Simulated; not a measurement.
# MgO2: one atom moved over a plane, part 2 of 2

Aim: for MgO2, map the energy of atom 2 (O) over a plane.

DFT PBEsol, scalar-relativistic, plane waves, PAW. Earlier steps stand in the parts before.

### Step 9. Point p = -0.450, q = -0.225

File input.yaml:

```yaml
crystal:
  lattice:
    - [1.604761016, 0.9265092046, 3.4939788749]
    - [-1.604761016, 0.9265092046, 3.4939788749]
    - [0.0, -1.8530184092, 3.4939788749]
  atoms:
    - { symbol: Mg, position: [0.0, 0.0, 0.0] }
    - { symbol: O, position: [0.2671127082, 0.5475282938, 0.407320501] }
    - { symbol: O, position: [0.571214, 0.571214, 0.571214] }
basis:
  ecutwfc: 420
kpoints:
  mp_grid: { grid: [12, 12, 12] }
hamiltonian:
  xc: pbesol
scf:
  occupations: { method: gaussian, width: 0.05 }
output:
  forces: true
  stress: true
  eigenvalues: true
  write_density: true
  write_potential: true
  elf: true
  volumetric_format: npy
```

On the command line:

```sh
$ dft run input.yaml --threads 1 --pin off --max-ram 2560MiB --backend cpu --events-out ev --progress --plain --runs-dir out
```

The program printed (excerpt; [...] marks lines left out):

```text
Warning: RAYON_NUM_THREADS=1 ignored (pool sized by the plan → 1); use --threads N
[...]
Pseudopotentials: kind: paw
Pseudopotential: Mg, paw, valence charge 10, recommended cutoff 420 eV (normal), Mg.paw
Pseudopotential: O, paw, valence charge 6, recommended cutoff 420 eV (normal), O.paw
Functional definition: PBEsol
[...]
Crystal: 3 atoms, lattice volume = 31.170 Å³
[...]
  atom   3  O     -0.88048962     0.12916232    -2.42255609
[...]
--- Stress (GPa, compression-positive) ---
       18.443895     -21.280890       9.140969
      -21.280894      15.100307     -13.352520
        9.141008     -13.352520     -13.588412
  P = ⅓ Tr σ = 6.6519 GPa (66.519 kbar)
--- Band table (eV; the first three rows and the last of 868) ---
  k-point 0: bands = ["-66.7098", "-33.7114", "-33.6603", "-33.6279", "-13.7517", "-9.3548", "-0.5851", "3.1708", "3.8368", "4.1432", "4.5708", "7.9523", "10.6430", "17.3742", "20.1590"]
[...]
```

Wall time 38 s (1 thread of AMD EPYC 7R32 (Zen 2), shared host); peak memory 0.73 GiB.

Density in a lattice plane of the grid's cell (edges 3.95 and 3.95 Å, at 0.548 of the third edge), which holds O.

Values in e/Å³, 12 rows by 12 columns:
```
0.05 0.06 0.12 0.23 0.35 0.33 0.21 0.13 0.09 0.06 0.05 0.05
0.11 0.10 0.13 0.30 0.73 1.03 0.72 0.31 0.13 0.08 0.09 0.10
0.28 0.25 0.20 0.30 1.01 2.59 2.86 1.20 0.35 0.13 0.13 0.20
0.62 0.87 0.67 0.42 0.76 2.78 6.15 4.51 1.56 0.35 0.18 0.29
0.79 2.13 2.68 1.43 0.76 1.48 4.31 6.88 4.26 1.11 0.32 0.30
0.55 2.45 5.69 4.73 1.87 0.88 1.69 4.65 6.17 2.64 0.67 0.28
0.29 1.17 4.17 7.29 4.63 1.67 0.74 1.51 2.98 2.59 0.98 0.33
0.19 0.39 1.62 4.74 6.31 3.24 0.82 0.48 0.74 1.06 0.74 0.35
0.14 0.15 0.39 1.28 3.25 3.21 1.17 0.38 0.22 0.28 0.32 0.24
0.10 0.09 0.14 0.32 0.84 1.24 0.90 0.38 0.15 0.10 0.12 0.12
0.06 0.06 0.08 0.13 0.23 0.37 0.42 0.27 0.13 0.06 0.05 0.05
0.04 0.06 0.09 0.14 0.17 0.17 0.18 0.16 0.10 0.06 0.04 0.04
```
Columns run along the first of these edges and rows up along the second, over one cell in 12 and 12 even steps from the bottom left corner. Atoms in the plane (fractional): O at (0.27, 0.41), O at (0.57, 0.57).

ELF in the same plane.

Values, 12 rows by 12 columns:
```
0.03 0.05 0.21 0.54 0.61 0.45 0.19 0.09 0.06 0.04 0.04 0.05
0.24 0.11 0.16 0.55 0.81 0.84 0.68 0.33 0.10 0.05 0.10 0.23
0.65 0.46 0.18 0.29 0.74 0.87 0.84 0.71 0.36 0.08 0.16 0.50
0.81 0.80 0.61 0.30 0.51 0.72 0.65 0.64 0.61 0.29 0.12 0.48
0.78 0.86 0.80 0.65 0.46 0.58 0.48 0.37 0.59 0.62 0.21 0.27
0.52 0.78 0.69 0.56 0.63 0.53 0.61 0.54 0.65 0.79 0.52 0.15
0.18 0.61 0.62 0.31 0.45 0.60 0.45 0.62 0.79 0.87 0.78 0.32
0.11 0.31 0.63 0.60 0.57 0.69 0.55 0.34 0.61 0.83 0.83 0.55
0.19 0.09 0.36 0.73 0.82 0.85 0.78 0.35 0.19 0.50 0.69 0.59
0.14 0.05 0.09 0.34 0.70 0.85 0.84 0.58 0.18 0.11 0.27 0.31
0.05 0.04 0.05 0.07 0.22 0.50 0.67 0.58 0.26 0.05 0.04 0.06
0.02 0.04 0.12 0.19 0.13 0.09 0.16 0.25 0.16 0.04 0.02 0.02
```
Columns run along the first of these edges and rows up along the second, over one cell in 12 and 12 even steps from the bottom left corner. Atoms in the plane (fractional): O at (0.27, 0.41), O at (0.57, 0.57).

Both are smooth fields of the valence electrons: close to the nuclei they are not physical.

Maxima of ELF outside the ion cores: 0.90 beside O, off the lines to its neighbours, 0.6 Å from O; 0.90 on the O–Mg line, 0.7 Å from O; 0.90 in the shell around O, 0.6 Å from O.

### Step 10. Point p = -0.450, q = 0.225

Changes to input.yaml since step 9:

```diff
@@ -7,3 +7,3 @@
     - { symbol: Mg, position: [0.0, 0.0, 0.0] }
-    - { symbol: O, position: [0.2671127082, 0.5475282938, 0.407320501] }
+    - { symbol: O, position: [0.3100437062, 0.5904592918, 0.450251499] }
     - { symbol: O, position: [0.571214, 0.571214, 0.571214] }
@@ -21,5 +21 @@
   eigenvalues: true
-  write_density: true
-  write_potential: true
-  elf: true
-  volumetric_format: npy
```

On the command line:

```sh
$ dft run input.yaml --threads 1 --pin off --max-ram 2560MiB --backend cpu --events-out ev --progress --plain --runs-dir out
```

The program printed (excerpt; [...] marks lines left out):

```text
[...]
SCF converged after 6 iterations
Free energy (F): -3033.005677 eV
[...]
E sigma→0 (E₀):  -3033.005677 eV
Fermi energy:    8.568312 eV
[...]
--- Forces (eV/Å), atoms counted from 1 ---
  atom   1  Mg    -0.74199333     0.60391471    -0.17605360
  atom   2  O     -0.10686128    -0.83397207    -4.27309464
  atom   3  O      0.84895901     0.23006485     4.44939703
[...]
--- Stress (GPa, compression-positive) ---
       -1.950366      -1.689091      10.730336
       -1.689082      -5.585049      -3.571798
       10.730344      -3.571819      17.913343
  P = ⅓ Tr σ = 3.4593 GPa (34.593 kbar)
--- Band table (eV; the first three rows and the last of 868) ---
  k-point 0: bands = ["-67.0542", "-34.0102", "-33.9984", "-33.9792", "-16.5016", "-7.3507", "-1.9043", "2.1560", "2.3522", "6.2443", "6.4222", "10.6350", "14.3639", "17.7421", "18.7791"]
[...]
```

Run time: 26 s. Hardware: 1 thread of AMD EPYC 7R32 (Zen 2), shared host; peak memory 0.74 GiB.

### Step 11. Point p = -0.225, q = -0.450

Changes to input.yaml since step 10:

```diff
@@ -7,3 +7,3 @@
     - { symbol: Mg, position: [0.0, 0.0, 0.0] }
-    - { symbol: O, position: [0.3100437062, 0.5904592918, 0.450251499] }
+    - { symbol: O, position: [0.3157511056, 0.4559588984, 0.385855002] }
     - { symbol: O, position: [0.571214, 0.571214, 0.571214] }
```

On the command line:

```sh
$ dft run input.yaml --threads 1 --pin off --max-ram 2560MiB --backend cpu --events-out ev --progress --plain --runs-dir out
```

The program printed (excerpt; [...] marks lines left out):

```text
Warning: RAYON_NUM_THREADS=1 ignored (pool sized by the plan → 1); use --threads N
[...]
Pseudopotentials: kind: paw
Pseudopotential: Mg, paw, valence charge 10, recommended cutoff 420 eV (normal), Mg.paw
Pseudopotential: O, paw, valence charge 6, recommended cutoff 420 eV (normal), O.paw
Functional definition: PBEsol
[...]
Crystal: 3 atoms, lattice volume = 31.170 Å³
[...]
  atom   3  O      0.14539663     0.16636309    -2.92333087
[...]
--- Stress (GPa, compression-positive) ---
       20.553277     -16.999203       2.915075
      -16.999200      17.290457      -4.357638
        2.915058      -4.357619     -12.800580
  P = ⅓ Tr σ = 8.3477 GPa (83.477 kbar)
--- Band table (eV; the first three rows and the last of 868) ---
  k-point 0: bands = ["-66.5794", "-33.5623", "-33.5329", "-33.5022", "-13.5417", "-9.5920", "0.2116", "3.2078", "3.3065", "4.2630", "4.3089", "6.6323", "10.8210", "17.9902", "20.7667"]
[...]
```

It took 27 s on 1 thread of AMD EPYC 7R32 (Zen 2), shared host; peak memory 0.71 GiB.

### Step 12. At p = -0.225, q = 0.000

Changes to input.yaml since step 11:

```diff
@@ -7,3 +7,3 @@
     - { symbol: Mg, position: [0.0, 0.0, 0.0] }
-    - { symbol: O, position: [0.3157511056, 0.4559588984, 0.385855002] }
+    - { symbol: O, position: [0.3586821036, 0.4988898964, 0.428786] }
     - { symbol: O, position: [0.571214, 0.571214, 0.571214] }
```

On the command line:

```sh
$ dft run input.yaml --threads 1 --pin off --max-ram 2560MiB --backend cpu --events-out ev --progress --plain --runs-dir out
```

The program printed (excerpt; [...] marks lines left out):

```text
Warning: RAYON_NUM_THREADS=1 ignored (pool sized by the plan → 1); use --threads N
[...]
Pseudopotentials: kind: paw
Pseudopotential: Mg, paw, valence charge 10, recommended cutoff 420 eV (normal), Mg.paw
Pseudopotential: O, paw, valence charge 6, recommended cutoff 420 eV (normal), O.paw
Functional definition: PBEsol
[...]
Crystal: 3 atoms, lattice volume = 31.170 Å³
[...]
  atom   3  O     -0.30923154     0.04882213    -0.60646958
[...]
--- Stress (GPa, compression-positive) ---
       -1.579615      -4.184054       2.210064
       -4.184054      -2.383089      -1.918343
        2.210065      -1.918346      -9.047947
  P = ⅓ Tr σ = -4.3369 GPa (-43.369 kbar)
--- Band table (eV; the first three rows and the last of 868) ---
  k-point 0: bands = ["-66.8271", "-33.7867", "-33.7658", "-33.7587", "-14.8195", "-8.2796", "-1.3744", "2.9005", "3.1516", "5.3578", "5.4631", "10.7129", "10.9091", "18.0343", "20.1299"]
[...]
```

Wall time 27 s (1 thread of AMD EPYC 7R32 (Zen 2), shared host); peak memory 0.73 GiB.

### Step 13. At p = -0.225, q = 0.450

Changes to input.yaml since step 12:

```diff
@@ -7,3 +7,3 @@
     - { symbol: Mg, position: [0.0, 0.0, 0.0] }
-    - { symbol: O, position: [0.3586821036, 0.4988898964, 0.428786] }
+    - { symbol: O, position: [0.4016131016, 0.5418208944, 0.471716998] }
     - { symbol: O, position: [0.571214, 0.571214, 0.571214] }
```

On the command line:

```sh
$ dft run input.yaml --threads 1 --pin off --max-ram 2560MiB --backend cpu --events-out ev --progress --plain --runs-dir out
```

The program printed (excerpt; [...] marks lines left out):

```text
[...]
SCF converged after 7 iterations
Free energy (F): -3028.518293 eV
[...]
E sigma→0 (E₀):  -3028.518293 eV
Fermi energy:    10.017896 eV
[...]
--- Forces (eV/Å), atoms counted from 1 ---
  atom   1  Mg    -0.06083508     0.05349432     1.28030335
  atom   2  O     -7.36916846    -0.19019782   -35.34128155
  atom   3  O      7.42997527     0.13669515    34.06081569
[...]
--- Stress (GPa, compression-positive) ---
       -0.311943       0.716180      37.944312
        0.716180      -8.419801      -0.124000
       37.944311      -0.124000     174.926916
  P = ⅓ Tr σ = 55.3984 GPa (553.984 kbar)
--- Band table (eV; the first three rows and the last of 868) ---
  k-point 0: bands = ["-66.9348", "-33.9086", "-33.8627", "-33.8523", "-22.1585", "-5.5518", "-2.6535", "-0.5262", "-0.5046", "8.5153", "8.7090", "10.8141", "16.5293", "17.8207", "20.1579"]
[...]
```

It took 29 s on 1 thread of AMD EPYC 7R32 (Zen 2), shared host; peak memory 0.74 GiB.

### Step 14. p = 0.000, q = -0.225

Changes to input.yaml since step 13:

```diff
@@ -7,3 +7,3 @@
     - { symbol: Mg, position: [0.0, 0.0, 0.0] }
-    - { symbol: O, position: [0.4016131016, 0.5418208944, 0.471716998] }
+    - { symbol: O, position: [0.407320501, 0.407320501, 0.407320501] }
     - { symbol: O, position: [0.571214, 0.571214, 0.571214] }
```

On the command line:

```sh
$ dft run input.yaml --threads 1 --pin off --max-ram 2560MiB --backend cpu --events-out ev --progress --plain --runs-dir out
```

The program printed (excerpt; [...] marks lines left out):

```text
[...]
SCF converged after 8 iterations
Free energy (F): -3033.139044 eV
[...]
E sigma→0 (E₀):  -3033.139044 eV
Fermi energy:    5.917259 eV
[...]
--- Forces (eV/Å), atoms counted from 1 ---
  atom   1  Mg     0.00000000    -0.00000000    -0.66704811
  atom   2  O      0.00000000     0.00000000     3.52688288
  atom   3  O      0.00000000    -0.00000000    -2.85977326
[...]
--- Stress (GPa, compression-positive) ---
        4.252670       0.000000       0.000000
        0.000000       4.252670       0.000000
        0.000000       0.000000     -20.295529
  P = ⅓ Tr σ = -3.9301 GPa (-39.301 kbar)
--- Band table (eV; the first three rows and the last of 189) ---
  k-point 0: bands = ["-66.6750", "-33.6497", "-33.6060", "-33.6060", "-13.8297", "-9.1138", "-0.5969", "3.5029", "3.5029", "4.4970", "4.4970", "8.2420", "10.8302", "18.0571", "21.1633"]
[...]
```

Wall time 7.2 s (1 thread of AMD EPYC 7R32 (Zen 2), shared host); peak memory 0.43 GiB.

### Step 15. Point p = 0.000, q = 0.225

Changes to input.yaml since step 14:

```diff
@@ -7,3 +7,3 @@
     - { symbol: Mg, position: [0.0, 0.0, 0.0] }
-    - { symbol: O, position: [0.407320501, 0.407320501, 0.407320501] }
+    - { symbol: O, position: [0.450251499, 0.450251499, 0.450251499] }
     - { symbol: O, position: [0.571214, 0.571214, 0.571214] }
```

On the command line:

```sh
$ dft run input.yaml --threads 1 --pin off --max-ram 2560MiB --backend cpu --events-out ev --progress --plain --runs-dir out
```

The program printed (excerpt; [...] marks lines left out):

```text
[...]
SCF converged after 6 iterations
Free energy (F): -3032.759181 eV
[...]
E sigma→0 (E₀):  -3032.759181 eV
Fermi energy:    9.058578 eV
[...]
--- Forces (eV/Å), atoms counted from 1 ---
  atom   1  Mg     0.00000000     0.00000000     0.73391264
  atom   2  O      0.00000000    -0.00000000   -10.03600627
  atom   3  O      0.00000000     0.00000000     9.30232084
[...]
--- Stress (GPa, compression-positive) ---
       -8.966794       0.000000      -0.000000
        0.000000      -8.966794       0.000000
        0.000000       0.000000      50.911878
  P = ⅓ Tr σ = 10.9928 GPa (109.928 kbar)
--- Band table (eV; the first three rows and the last of 189) ---
  k-point 0: bands = ["-66.8956", "-33.8554", "-33.8253", "-33.8253", "-17.6035", "-6.7793", "-2.0808", "1.7404", "1.7404", "6.9980", "6.9980", "10.8212", "15.6760", "18.0520", "19.4852"]
[...]
```

Run time: 5.8 s. Hardware: 1 thread of AMD EPYC 7R32 (Zen 2), shared host; peak memory 0.44 GiB.

### Step 16. p = -0.225, q = -0.225

Changes to input.yaml since step 15:

```diff
@@ -7,3 +7,3 @@
     - { symbol: Mg, position: [0.0, 0.0, 0.0] }
-    - { symbol: O, position: [0.450251499, 0.450251499, 0.450251499] }
+    - { symbol: O, position: [0.3372166046, 0.4774243974, 0.407320501] }
     - { symbol: O, position: [0.571214, 0.571214, 0.571214] }
```

On the command line:

```sh
$ dft run input.yaml --threads 1 --pin off --max-ram 2560MiB --backend cpu --events-out ev --progress --plain --runs-dir out
```

The program printed (excerpt; [...] marks lines left out):

```text
[...]
SCF converged after 7 iterations
Free energy (F): -3032.905935 eV
[...]
E sigma→0 (E₀):  -3032.905935 eV
Fermi energy:    5.893256 eV
[...]
--- Forces (eV/Å), atoms counted from 1 ---
  atom   1  Mg    -1.77101884     0.70837247    -1.14851880
  atom   2  O      2.15536153    -0.76823479     3.89956871
  atom   3  O     -0.38431580     0.05985673    -2.75088145
[...]
--- Stress (GPa, compression-positive) ---
        8.207941      -9.502401       2.526146
       -9.502400       6.486160      -3.184001
        2.526151      -3.183995     -19.192122
  P = ⅓ Tr σ = -1.4993 GPa (-14.993 kbar)
--- Band table (eV; the first three rows and the last of 868) ---
  k-point 0: bands = ["-66.6836", "-33.6539", "-33.6281", "-33.6121", "-13.8100", "-9.1835", "-0.6022", "3.2902", "3.7207", "4.3279", "4.5847", "8.1626", "10.7739", "17.8634", "20.6101"]
[...]
```

Wall time 29 s (1 thread of AMD EPYC 7R32 (Zen 2), shared host); peak memory 0.74 GiB.

### Step 17. p = -0.225, q = 0.225

Changes to input.yaml since step 16:

```diff
@@ -7,3 +7,3 @@
     - { symbol: Mg, position: [0.0, 0.0, 0.0] }
-    - { symbol: O, position: [0.3372166046, 0.4774243974, 0.407320501] }
+    - { symbol: O, position: [0.3801476026, 0.5203553954, 0.450251499] }
     - { symbol: O, position: [0.571214, 0.571214, 0.571214] }
@@ -21 +21,5 @@
   eigenvalues: true
+  write_density: true
+  write_potential: true
+  elf: true
+  volumetric_format: npy
```

On the command line:

```sh
$ dft run input.yaml --threads 1 --pin off --max-ram 2560MiB --backend cpu --events-out ev --progress --plain --runs-dir out
```

The program printed (excerpt; [...] marks lines left out):

```text
[...]
SCF converged after 7 iterations
Free energy (F): -3032.870270 eV
[...]
E sigma→0 (E₀):  -3032.870270 eV
Fermi energy:    9.030580 eV
[...]
--- Forces (eV/Å), atoms counted from 1 ---
  atom   1  Mg    -0.32862217     0.14695116     0.51220885
  atom   2  O     -0.81289644    -0.22460836    -8.29885989
  atom   3  O      1.14156033     0.07765411     7.78685663
[...]
--- Stress (GPa, compression-positive) ---
       -6.475722      -0.918651       8.922625
       -0.918651      -8.179909      -0.891354
        8.922626      -0.891357      40.021869
  P = ⅓ Tr σ = 8.4554 GPa (84.554 kbar)
--- Band table (eV; the first three rows and the last of 868) ---
  k-point 0: bands = ["-66.9481", "-33.9069", "-33.8818", "-33.8761", "-17.3034", "-6.9384", "-2.0519", "1.8189", "1.9343", "6.7740", "6.8429", "10.7641", "15.4119", "18.2676", "18.8785"]
[...]
```

Run time: 39 s. Hardware: 1 thread of AMD EPYC 7R32 (Zen 2), shared host; peak memory 0.73 GiB.

Density in a lattice plane of the grid's cell (edges 3.95 and 3.95 Å, at 0.000 of the third edge), which holds Mg.

Ten even steps from ' ' (0.03 e/Å³) to '@' (31.41 e/Å³):
```
##%%**--..                                  ..==
--====--..                                    ..
  ..::....                                      
                                                
                                                
                                                
                                                
                                                
                                                
                                                
                                                
                                                
                                                
                                                
                                                
                                                
                                        ....::..
--..                                    ..--====
##==..                                  ..--**%%
@@##==..                                  ..==##
```
Columns run along the first of these edges and rows up along the second, over one cell in 24 and 20 even steps from the bottom left corner. Atoms in the plane (fractional): Mg at (0.00, 0.00).

ELF in the same plane.

Ten even steps from '0' (0.01) to '9' (0.51):
```
445774000000000000002587
866776100000000000000258
788886200000000000000013
146765200011100000000000
001222100011211000000000
000000000011222100000000
000000000011122210000000
000112332211112211000000
000013566431111111000000
000012578863111111100000
000001368986421111100000
111000136999742100000011
233210013689963100000001
134431001257874200000000
013554200024564200123210
101245310001233100256764
731023421000011100268888
884101221000000000157766
477520011000000000047754
346751000000000000015764
```
Columns run along the first of these edges and rows up along the second, over one cell in 24 and 20 even steps from the bottom left corner. Atoms in the plane (fractional): Mg at (0.00, 0.00).

Both are smooth fields of the valence electrons: close to the nuclei they are not physical.

The highest ELF values outside the cores: 0.90 in the shell around O, 0.7 Å from O; 0.90 beside O, off the lines to its neighbours, 0.6 Å from O; 0.77 on the O–O line, 0.6 Å from O.

### Step 18. The scan collected

Energy above the undisturbed cell in eV/cell; points alike by symmetry are filled in, and a dash was not computed:

```csv
p \ q,-0.450,-0.225,0.000,0.225,0.450
-0.450,2.809,1.538,0.582,0.637,3.258
-0.225,1.712,0.736,0.126,0.772,5.124
0.000,1.416,0.503,0.000,0.883,6.051
0.225,1.712,0.736,0.126,0.772,5.124
0.450,2.809,1.538,0.582,0.637,3.258
```

Pressure in GPa:

```
 p \ q  -0.450  -0.225  0.000  0.225  0.450
-0.450    21.6     6.7   -1.8    3.5   33.7
-0.225     8.3    -1.5   -4.3    8.5   55.4
 0.000     4.3    -3.9   -4.8   11.0   66.1
 0.225     8.3    -1.5   -4.3    8.5   55.4
 0.450    21.6     6.7   -1.8    3.5   33.7
```

Gap on the mesh in eV:

```csv
p \ q,-0.450,-0.225,0.000,0.225,0.450
-0.450,0.04,0.19,1.61,3.07,2.22
-0.225,0.06,0.48,1.94,2.96,1.52
0.000,0.00,0.79,2.23,2.85,1.23
0.225,0.06,0.48,1.94,2.96,1.52
0.450,0.04,0.19,1.61,3.07,2.22
```

Where the gap reads zero, the mesh chosen for the insulator is on the coarse side.

### Step 19. What came out

The summary covers parts 1 to 2.

| quantity | value |
| --- | --- |
| highest point | 6.051 eV/cell at (p, q) = (0.000, 0.450) |
| lowest point away from the origin | 0.126 eV/cell at (-0.225, 0.000) |

In words: The undisturbed cell is the lowest computed point. Read as harmonic, the points at ±0.225 Å give force constants of 4.99 eV/Å² along p and 27.38 eV/Å² along q: the atom moves more easily along p. The gap on the mesh runs from 0.00 to 3.07 eV over the map. Where forces pass 15 eV/Å atoms stand far too close, the PAW spheres overlap strongly and those numbers are rough.
